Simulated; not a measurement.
# TaTc (Pm-3m): a series of runs

The runs below take TaTc through relaxation of cell and atoms, with PBEsol.

Program: an electronic-structure code. These are calculated values, not measurements. Logs are shortened: lines on timing, memory, paths and dates and some standing lists are left out, and cuts for length are marked.

## (1) Starting point

The structure is cubic, space group Pm-3m (No. 221). The conventional cell has a = 3.172 Å, b = 3.172 Å, c = 3.172 Å, α = 90.00°, β = 90.00°, γ = 90.00°. Ta (site symmetry m-3m) has 8 Tc at 2.75 Å as nearest neighbours. Around Tc (site symmetry m-3m) lie 8 Ta at 2.75 Å.

## (2) Relaxation of cell and atoms, PBEsol, target pressure 5 GPa, at which the enthalpy is minimised

Contents of input.yaml:

```yaml
crystal:
  lattice:
    - [3.172, 0.0, 0.0]
    - [0.0, 3.172, 0.0]
    - [0.0, 0.0, 3.172]
  atoms:
    - { symbol: Ta, position: [0.0, 0.0, 0.0] }
    - { symbol: Tc, position: [0.5, 0.5, 0.5] }
hamiltonian:
  xc: pbesol
  pseudopotentials: { kind: paw }
kpoints:
  mp_grid: { grid: [8, 8, 8] }
scf:
  occupations: { method: fermi_dirac, width: 0.05 }
output:
  forces: true
  stress: true
  eigenvalues: true
  write_density: true
  write_potential: true
  elf: true
  volumetric_format: npy
relax:
  f_tol: 0.01
  max_steps: 40
  cell: { stress_tol: 0.05, p_target: 5.0 }
```

Potentials or basis: built-in PAW earlier set.

Run with:

```console
$ dft run input.yaml --threads 2 --pin off --max-ram 5632MiB --backend cpu --events-out ev --progress --plain --runs-dir out
```

What it wrote:

```text
Warning: RAYON_NUM_THREADS=2 ignored (pool sized by the plan → 2); use --threads N
Engine: dft, aarch64-unknown-linux-gnu
Pseudopotentials: kind: paw
Pseudopotential: Ta, paw, valence charge 13, recommended cutoff 420 eV (normal), Ta.paw
Pseudopotential: Tc, paw, valence charge 15, recommended cutoff 500 eV (normal), Tc.paw
Functional definition: PBEsol
  exchange = pbesol_x
  correlation = pbesol_c
Crystal: 2 atoms, lattice volume = 31.915 Å³
Basis set: ecut = 500 eV, 799 PW (Γ), exchange–correlation on 48×48×48 points (8 copies of the dense FFT grid, shifted against one another)
Bands: 18, of which v1, the nominal top of the filled ones, is band 14 counted from 1 (13 counted from 0)
Symmetry: 48 space group operations
Space group: Pm-3m (ITA 221), of the structure as read, at distance tolerance 3.2e-5 Å
k-points: 35 of 512
Non-local potential: Ta, projectors of the file, l = 0: 3, l = 1: 2, l = 2: 2, l = 3: 1
Non-local potential: Tc, projectors of the file, l = 0: 3, l = 1: 3, l = 2: 2, l = 3: 2
PAW form: soft (Blöchl's): semilocal exchange-correlation on the pseudo side does not see the compensation charge
PAW frozen core: Ta, regenerated for the run's functional, and the local potential with it (the file was generated under x = pbe(κ = 0.804, μ = 0.2195149727645171), c = pbe(β = 0.06672455060314922))
PAW frozen core: Tc, regenerated for the run's functional, and the local potential with it (the file was generated under x = pbe(κ = 0.804, μ = 0.2195149727645171), c = pbe(β = 0.06672455060314922))
PAW one-centre angular grid: Ta, 590 points (default); XC on 64 Gauss nodes
PAW one-centre angular grid: Tc, 590 points (default); XC on 64 Gauss nodes
Initial density: superposition of atomic densities (chi_scale 0.1, normalization cell, long waves kept (reshape's long-wave potential 0.00 eV rms))
Initial wavefunctions: pseudopotential atomic-orbital guess
Functional: x = pbesol(κ = 0.804, μ = 0.12345679012345678), c = pbesol(β = 0.046)
SCF iter   1: F=—  HF=-15145.517831 eV  |F-HF|=—  |Δ(HF+E_count)|=         —  Δρ=6.82e-2  dr2=1.03e0  ethr=3.10e-3  ⟨swp⟩=5.4  Hψ=2640  notcnv=0
preconditioner: auto → none  [insulator: Δε(μ)=0.179 eV  Ē_g=5.418 eV  σ=0.050 eV  W_gap=0.58  n_scr=6 (ndim 8)  ℏωp=22.8 eV  f_vac=0.000  D(μ)=0.68/eV (n_scr^D=0)  ε∞_Penn≈18.7]
SCF iter   2: F=—  HF=-15145.160077 eV  |F-HF|=—  |Δ(HF+E_count)|=   3.58e-1  Δρ=2.50e-2  dr2=7.52e-2  ethr=3.10e-3  ⟨swp⟩=2.5  Hψ=1361  notcnv=0
SCF iter   3: F=—  HF=-15145.146674 eV  |F-HF|=—  |Δ(HF+E_count)|=   1.34e-2  Δρ=6.42e-3  dr2=3.84e-3  ethr=2.69e-4  ⟨swp⟩=2.1  Hψ=962  notcnv=0
SCF iter   4: F=—  HF=-15145.146611 eV  |F-HF|=—  |Δ(HF+E_count)|=   6.32e-5  Δρ=2.20e-4  dr2=8.07e-6  ethr=1.37e-5  ⟨swp⟩=1.0  Hψ=639  notcnv=0
SCF iter   5: F=—  HF=-15145.146609 eV  |F-HF|=—  |Δ(HF+E_count)|=   1.77e-6  Δρ=4.77e-5  dr2=4.33e-7  ethr=2.88e-8  ⟨swp⟩=2.4  Hψ=1119  notcnv=0
SCF iter   6: F=-15145.146609 eV  HF=-15145.146609 eV  |F-HF|=4.68e-9  |Δ(HF+E_count)|=   8.41e-8  Δρ=8.06e-6  dr2=7.74e-9  ethr=3.57e-10  ⟨swp⟩=8.9  Hψ=3870  notcnv=0
SCF 1 converged in 6 iterations: F = -15145.146609 eV  dr2 = 7.74e-9
relax step   1: F+E_penalty+E_count = -15145.14660932 eV  Δ(F+E_penalty+E_count) = +0.000e0 eV  max|allowed force component| = 2.097e-29 eV/Å  Δτ_max = 0.0000 Å  P = -4.698 GPa  Ω = 31.915 Å³  (6 SCF iters, dr2 threshold 1.00e-7 eV, accepted)
Crystal: 2 atoms, lattice volume = 28.109 Å³
Basis set: ecut = 500 eV, 739 PW (Γ), exchange–correlation on 48×48×48 points (8 copies of the dense FFT grid, shifted against one another)
Initial density: handed on by an earlier stage of this run
Initial wavefunctions: those handed on with the density
iter 1 solved again at ethr=1.24e-4 eV; its pass at ethr=3.10e-3 eV (dr2=3.46e-2 eV) is discarded
SCF iter   1: F=—  HF=-15144.811403 eV  |F-HF|=—  |Δ(HF+E_count)|=         —  Δρ=9.23e-3  dr2=3.43e-2  ethr=1.24e-4  ⟨swp⟩=1.0  Hψ=3730  notcnv=0
preconditioner: auto → none  [metal: Δε(μ)=0.093 eV  Ē_g=5.900 eV  σ=0.050 eV  W_gap=0.42  n_scr=6 (ndim 8)  ℏωp=24.3 eV  f_vac=0.000  D(μ)=0.63/eV (n_scr^D=0)]
SCF iter   2: F=—  HF=-15144.808540 eV  |F-HF|=—  |Δ(HF+E_count)|=   2.86e-3  Δρ=3.38e-3  dr2=3.40e-3  ethr=1.22e-4  ⟨swp⟩=1.8  Hψ=746  notcnv=0
SCF iter   3: F=—  HF=-15144.808643 eV  |F-HF|=—  |Δ(HF+E_count)|=   1.03e-4  Δρ=5.76e-4  dr2=3.13e-5  ethr=1.22e-5  ⟨swp⟩=2.0  Hψ=719  notcnv=0
SCF iter   4: F=—  HF=-15144.808674 eV  |F-HF|=—  |Δ(HF+E_count)|=   3.03e-5  Δρ=4.04e-5  dr2=4.21e-7  ethr=1.12e-7  ⟨swp⟩=2.1  Hψ=893  notcnv=0
[... 27 lines left out ...]
iter 5 did not close the SCF: its close was put off for the readings that it lacked (scf_convergence_deferred on its scf_iter line)
SCF iter   5: F=-15145.146639 eV  HF=-15145.146639 eV  |F-HF|=2.66e-10  |Δ(HF+E_count)|=  4.95e-10  Δρ=9.31e-7  dr2=3.19e-10  ethr=1.37e-11  ⟨swp⟩=2.2  Hψ=1051  notcnv=0
SCF iter   6: F=-15145.146639 eV  HF=-15145.146639 eV  |F-HF|=2.00e-11  |Δ(HF+E_count)|=  2.36e-11  Δρ=1.49e-7  dr2=1.19e-11  ethr=1.14e-12  ⟨swp⟩=4.6  Hψ=3021  notcnv=0
SCF 4 converged in 6 iterations: F = -15145.146639 eV  dr2 = 1.19e-11
relax step   4: F+E_penalty+E_count = -15145.14663882 eV  Δ(F+E_penalty+E_count) = +3.592e-3 eV  max|allowed force component| = 4.404e-30 eV/Å  Δτ_max = 0.0000 Å  P = +4.982 GPa  Ω = 30.818 Å³  energy of the carried Pulay correction = +9.555e-5 eV  (6 SCF iters, dr2 threshold 2.00e-7 eV, accepted)
Initial wavefunctions: pseudopotential atomic-orbital guess (no wavefunctions were taken with the density)
iter 1 solved again at ethr=2.20e-8 eV; its pass at ethr=3.10e-3 eV (dr2=6.16e-6 eV) is discarded
SCF iter   1: F=—  HF=-15145.146598 eV  |F-HF|=—  |Δ(HF+E_count)|=         —  Δρ=3.05e-5  dr2=2.33e-8  ethr=2.20e-8  ⟨swp⟩=3.7  Hψ=4635  notcnv=0
preconditioner: auto → none  [insulator: Δε(μ)=0.119 eV  Ē_g=5.360 eV  σ=0.050 eV  W_gap=0.50  n_scr=6 (ndim 8)  ℏωp=23.2 eV  f_vac=0.000  D(μ)=0.86/eV (n_scr^D=6)  ε∞_Penn≈19.7]
SCF iter   2: F=—  HF=-15145.146577 eV  |F-HF|=—  |Δ(HF+E_count)|=   2.10e-5  Δρ=1.50e-5  dr2=5.15e-9  ethr=8.31e-11  ⟨swp⟩=2.1  Hψ=1099  notcnv=0
SCF iter   3: F=—  HF=-15145.146577 eV  |F-HF|=—  |Δ(HF+E_count)|=   4.36e-9  Δρ=9.15e-7  dr2=9.58e-11  ethr=1.84e-11  ⟨swp⟩=2.0  Hψ=1084  notcnv=0
iter 4 did not close the SCF: its close was put off for the readings that it lacked (scf_convergence_deferred on its scf_iter line)
SCF iter   4: F=-15145.146577 eV  HF=-15145.146577 eV  |F-HF|=5.46e-12  |Δ(HF+E_count)|=  3.64e-12  Δρ=2.00e-7  dr2=4.43e-12  ethr=1.00e-12  ⟨swp⟩=1.7  Hψ=776  notcnv=0
iter 5 did not close the SCF: its close was put off for the readings that it lacked (scf_convergence_deferred on its scf_iter line)
SCF iter   5: F=-15145.146577 eV  HF=-15145.146577 eV  |F-HF|=0.00e0  |Δ(HF+E_count)|=  3.64e-12  Δρ=1.70e-8  dr2=5.40e-14  ethr=1.00e-12  ⟨swp⟩=1.0  Hψ=630  notcnv=0
iter 6 did not close the SCF: its close was put off for the readings that it lacked (scf_convergence_deferred on its scf_iter line)
SCF iter   6: F=-15145.146577 eV  HF=-15145.146577 eV  |F-HF|=1.82e-12  |Δ(HF+E_count)|=    0.00e0  Δρ=3.91e-9  dr2=2.27e-15  ethr=1.00e-12  ⟨swp⟩=1.0  Hψ=630  notcnv=0
iter 7 did not close the SCF: its close was put off for the readings that it lacked (scf_convergence_deferred on its scf_iter line)
SCF iter   7: F=-15145.146577 eV  HF=-15145.146577 eV  |F-HF|=1.82e-12  |Δ(HF+E_count)|=  5.46e-12  Δρ=1.09e-9  dr2=1.78e-16  ethr=1.00e-12  ⟨swp⟩=1.0  Hψ=630  notcnv=0
SCF iter   8: F=-15145.146577 eV  HF=-15145.146577 eV  |F-HF|=1.82e-12  |Δ(HF+E_count)|=    0.00e0  Δρ=3.37e-10  dr2=1.43e-17  ethr=1.00e-12  ⟨swp⟩=2.1  Hψ=1549  notcnv=0
SCF 5 converged in 8 iterations: F = -15145.146577 eV  dr2 = 1.43e-17
relax step   5: F+E_penalty+E_count = -15145.14657698 eV  Δ(F+E_penalty+E_count) = +6.183e-5 eV  max|allowed force component| = 4.733e-30 eV/Å  Δτ_max = 0.0000 Å  P = +4.975 GPa  Ω = 30.818 Å³  stress off target by 2.46e-2 GPa  SCF on the basis re-selected at this cell (its energy is not comparable with the rows above)  (8 SCF iters)
basis re-selected at this cell: Δ(F+E_penalty+E_count) = +6.183e-5 eV, ΔP = -0.007 GPa vs the last step (what re-selecting the basis moved, of the pressure what is left beyond the Pulay correction that the steps carried, after the strain that the cell walked since its last selection, with what the two solves' SCF thresholds leave and, on support functions, any second-order correction that the steps lacked; it is no measure of the basis error at this ecutwfc). This SCF's stress stands 2.46e-2 GPa from its target on what of the cell is left free (relax.cell.stress_tol is 5.00e-2 GPa) and its largest allowed force component is 4.73e-30 eV/Å (relax.f_tol is 1.00e-2 eV/Å): within both
SCF converged after 8 iterations
Free energy (F): -15145.146577 eV
Harris-Foulkes:  -15145.146577 eV  (|F-HF|=1.82e-12)
Internal energy: -15145.139916 eV  (E = F + TS)
E sigma→0 (E₀):  -15145.143247 eV
Entropy (-TS):   -0.006661 eV (-3.330 meV/atom)
Fermi energy:    21.752767 eV
--- Per-component energies (eV) ---
  E_band       = -134.232061
  E_kinetic    = 992.296446
  E_local      = -1723.741623  (includes V_loc(G=0)·N_el)
  E_nonlocal   = 305.586621
  E_hartree    = 514.275373
  E_xc         = -456.409405
  E_vxc        = -499.850467  (∫ρ·V_xc dr)
  E_paw        = -11492.212838  (= ΣΔE_a)
  E_vpaw       = -237.073856  (= ΣTr[D̂ρ^β])
  E_aug_tail   = 0.000071  (compensation charges beyond the density's cutoff)
  E_ewald      = -3285.375052
  E_core_change = 0.440491  (= ΣΔE_core)
  E_smearing   = -0.006661  (= −TS)
  E_closure    = -0.000000  (closes the sum)
  Σ components = -15145.146577   (vs F -15145.146577, Δ=0.00e0)
--- Forces (eV/Å), atoms counted from 1 ---
  atom   1  Ta     0.00000000     0.00000000    -0.00000000
  atom   2  Tc     0.00000000     0.00000000     0.00000000
  max |Σ_I F_I| component: 9.47e-30 eV/Å
--- Stress (GPa, compression-positive) ---
        4.975419       0.000000       0.000000
        0.000000       4.975419       0.000000
        0.000000       0.000000       4.975419
  P = ⅓ Tr σ = 4.9754 GPa (49.754 kbar)
--- Band table (eV; the first three rows and the last of 35) ---
  k-point 0: bands = ["-46.0739", "-44.7652", "-16.8749", "-16.8749", "-16.8749", "-12.3914", "-12.3914", "-12.3914", "13.4056", "16.2106", "16.2106", "20.4566", "20.4566", "20.4566", "23.9352", "23.9352", "27.0955", "27.0955"]
  k-point 1: bands = ["-46.0684", "-44.7668", "-16.8967", "-16.8668", "-16.8668", "-12.4549", "-12.3969", "-12.3969", "13.7752", "16.4013", "16.5131", "20.4243", "20.4243", "20.5991", "23.4375", "24.1072", "25.9118", "25.9118"]
  k-point 2: bands = ["-46.0552", "-44.7708", "-16.9487", "-16.8471", "-16.8471", "-12.6060", "-12.4105", "-12.4105", "14.7901", "16.9632", "17.2525", "20.3960", "20.3960", "20.9988", "22.2158", "24.1936", "24.1936", "24.4915"]
  k-point 34: bands = ["-46.0039", "-44.7481", "-16.9900", "-16.9900", "-16.9900", "-12.7495", "-12.7495", "-12.7495", "18.8896", "18.8896", "18.8896", "19.4413", "19.4413", "19.4413", "23.2117", "23.2117", "26.8665", "26.8665"]
--- Relaxed structure (4 steps of the walk, 3 accepted, 1 SCFs on fresh bases) ---
  F+E_penalty+E_count = -15145.14657698 eV   max|allowed force component| = 4.733e-30 eV/Å   (the final SCF, on the basis selected at the relaxed cell)
  cell:  # Å, volume = 30.8185 Å³
    - [3.1352365961123234, -1.6049416203226966e-34, 3.691365726742202e-34]
    - [-1.6049416203226966e-34, 3.1352365961123234, -6.419766481290786e-35]
    - [3.691365726742202e-34, -6.419766481290786e-35, 3.1352365961123234]
  atoms:
    - { symbol: Ta, position: [-5.752230061232468e-49, -4.6017840489859744e-48, 5.752230061232468e-49] }
    - { symbol: Tc, position: [0.5, 0.5, 0.5] }
```

Wall time 4.2 s (2 threads of Arm Neoverse V2, shared host); peak memory 0.32 GiB.

Results:

| Item | Value |
| --- | --- |
| Free energy | -15145.1466 eV |
| Relaxed volume | 15.41 Å³/atom |
| Relaxed cell | a = 3.135 Å, b = 3.135 Å, c = 3.135 Å, α = 90.00°, β = 90.00°, γ = 90.00° |
| Space group after relaxing (to 0.05 Å) | Pm-3m (No. 221) |
| Energy change on relaxing (the enthalpy is what falls) | +0.0 meV/atom |
| Ionic steps | 4 |
| Pressure after relaxing | 5.0 GPa |
| Band gap on the k mesh | none (metal or under the smearing width) |

Final structure:
```xyz
2
Lattice="3.1352 0.0000 0.0000 0.0000 3.1352 0.0000 0.0000 0.0000 3.1352" Properties=species:S:1:pos:R:3 pbc="T T T"
Ta    0.0000    0.0000    0.0000
Tc    1.5676    1.5676    1.5676
```

Levels at points of the mesh, in eV from the Fermi level:
```csv
k point,band 11,band 12,band 13,band 14,band 15,band 16,band 17,band 18
"(0.00, 0.00, 0.00)",-5.54,-1.30,-1.30,-1.30,2.18,2.18,5.34,5.34
"(0.00, 0.00, -0.50)",-3.09,-2.03,-1.16,-1.16,0.09,0.59,0.59,2.53
"(0.00, -0.50, -0.50)",-3.36,-3.36,1.35,1.45,1.45,1.55,2.75,4.91
"(-0.50, -0.50, -0.50)",-2.86,-2.31,-2.31,-2.31,1.46,1.46,5.11,5.11
```

Caveat: the plane-wave basis is chosen anew once the cell has moved, so the energies of steps on either side of that aren't comparable; the PAW data sets come from PBE, with cores solved anew for the run's functional, which leaves a small shift of forces and pressure. The run has no spin-orbit coupling, so splittings on Ta are missing.

## (3) Relaxation of cell and atoms, PBEsol, target pressure 10 GPa, at which the enthalpy is minimised

Changes to input.yaml since step 2:

```diff
@@ -19,6 +19,2 @@
   eigenvalues: true
-  write_density: true
-  write_potential: true
-  elf: true
-  volumetric_format: npy
 relax:
@@ -26,2 +22,2 @@
   max_steps: 40
-  cell: { stress_tol: 0.05, p_target: 5.0 }
+  cell: { stress_tol: 0.05, p_target: 10.0 }
```

Potentials or basis: built-in PAW earlier set.

Run with:

```console
$ dft run input.yaml --threads 2 --pin off --max-ram 5632MiB --backend cpu --events-out ev --progress --plain --runs-dir out
```

It took 4.8 s on 2 threads of Arm Neoverse V2, shared host; peak memory 0.32 GiB.

Results (log left out):

```yaml
Free_energy: -15145.1231 eV
Relaxed_volume: 15.16 Å³/atom
Relaxed_cell: a = 3.118 Å, b = 3.118 Å, c = 3.118 Å, α = 90.00°, β = 90.00°, γ = 90.00°
Space_group_after_relaxing_to_0.05_Å: Pm-3m (No. 221)
Energy_change_on_relaxing_the_enthalpy_is_what_falls: +11.8 meV/atom
Ionic_steps: 5
Pressure_after_relaxing: 10.0 GPa
Band_gap_on_the_k_mesh: none (metal or under the smearing width)
```

The path:
```csv
step,energy change (eV),largest force (eV/Å),volume (Å³)
1,0.0000,0.0000,31.92
2,0.0116,0.0000,30.53
3,0.0243,0.0000,30.30
4,0.0234,0.0000,30.31
5,0.0235,0.0000,30.31
```

Final structure:
```
Ta Tc
1.0
     3.11802    0.00000    0.00000
     0.00000    3.11802    0.00000
     0.00000    0.00000    3.11802
Ta Tc
1 1
Cartesian
  0.0000 0.0000 0.0000
  1.5590 1.5590 1.5590
```

Levels at points of the mesh, in eV from the Fermi level:
```csv
k point,band 10,band 11,band 12,band 13,band 14,band 15,band 16,band 17,band 18
"(0.00, 0.00, 0.00)",-5.68,-5.68,-1.33,-1.33,-1.33,2.21,2.21,5.45,5.45
"(0.00, 0.00, -0.50)",-4.01,-3.18,-2.11,-1.19,-1.19,0.08,0.58,0.58,2.61
"(0.00, -0.50, -0.50)",-5.59,-3.45,-3.45,1.38,1.52,1.52,1.59,2.79,5.00
"(-0.50, -0.50, -0.50)",-2.90,-2.90,-2.35,-2.35,-2.35,1.49,1.49,5.21,5.21
```

Caveat: the plane-wave basis is chosen anew once the cell has moved, so the energies of steps on either side of that aren't comparable; the PAW data sets come from PBE, with cores solved anew for the run's functional, which leaves a small shift of forces and pressure.

## (4) Relaxation of cell and atoms, PBEsol, target pressure 20 GPa, at which the enthalpy is minimised

Changes to input.yaml since step 3:

```diff
@@ -19,2 +19,6 @@
   eigenvalues: true
+  write_density: true
+  write_potential: true
+  elf: true
+  volumetric_format: npy
 relax:
@@ -22,2 +26,2 @@
   max_steps: 40
-  cell: { stress_tol: 0.05, p_target: 10.0 }
+  cell: { stress_tol: 0.05, p_target: 20.0 }
```

Run with:

```console
$ dft run input.yaml --threads 2 --pin off --max-ram 5632MiB --backend cpu --events-out ev --progress --plain --runs-dir out
```

Run time: 5 s. Hardware: 2 threads of Arm Neoverse V2, shared host; peak memory 0.32 GiB.

It converged, with:

* Free energy: -15145.0396 eV
* Relaxed volume: 14.71 Å³/atom
* Relaxed cell: a = 3.087 Å, b = 3.087 Å, c = 3.087 Å, α = 90.00°, β = 90.00°, γ = 90.00°
* Space group after relaxing (to 0.05 Å): Pm-3m (No. 221)
* Energy change on relaxing (the enthalpy is what falls): +53.5 meV/atom
* Ionic steps: 6
* Pressure after relaxing: 20.0 GPa
* Band gap on the k mesh: none (metal or under the smearing width)

The path:
| step | energy change (eV) | largest force (eV/Å) | volume (Å³) |
| --- | --- | --- | --- |
| 1 | 0.0000 | 0.0000 | 31.92 |
| 2 | 0.5067 | 0.0000 | 27.47 |
| 3 | 0.0796 | 0.0000 | 29.65 |
| 4 | 0.1041 | 0.0000 | 29.44 |
| 5 | 0.1069 | 0.0000 | 29.41 |
| 6 | 0.1070 | 0.0000 | 29.41 |

Final structure:
```
Ta Tc
1.0
     3.08685    0.00000    0.00000
     0.00000    3.08685    0.00000
     0.00000    0.00000    3.08685
Ta Tc
1 1
Direct
  0.00000 0.00000 0.00000
  0.50000 0.50000 0.50000
```

Levels at points of the mesh, in eV from the Fermi level:
```csv
k point,band 10,band 11,band 12,band 13,band 14,band 15,band 16,band 17,band 18
"(0.00, 0.00, 0.00)",-5.94,-5.94,-1.41,-1.41,-1.41,2.26,2.26,5.65,5.65
"(0.00, 0.00, -0.50)",-4.07,-3.36,-2.26,-1.25,-1.25,0.07,0.56,0.56,2.74
"(0.00, -0.50, -0.50)",-5.80,-3.62,-3.62,1.43,1.64,1.64,1.64,2.87,5.16
"(-0.50, -0.50, -0.50)",-2.98,-2.98,-2.44,-2.44,-2.44,1.55,1.55,5.39,5.39
```

Caveat: the plane-wave basis is chosen anew once the cell has moved, so the energies of steps on either side of that aren't comparable; the PAW data sets come from PBE, with cores solved anew for the run's functional, which leaves a small shift of forces and pressure.

[end of part 1 of 2]
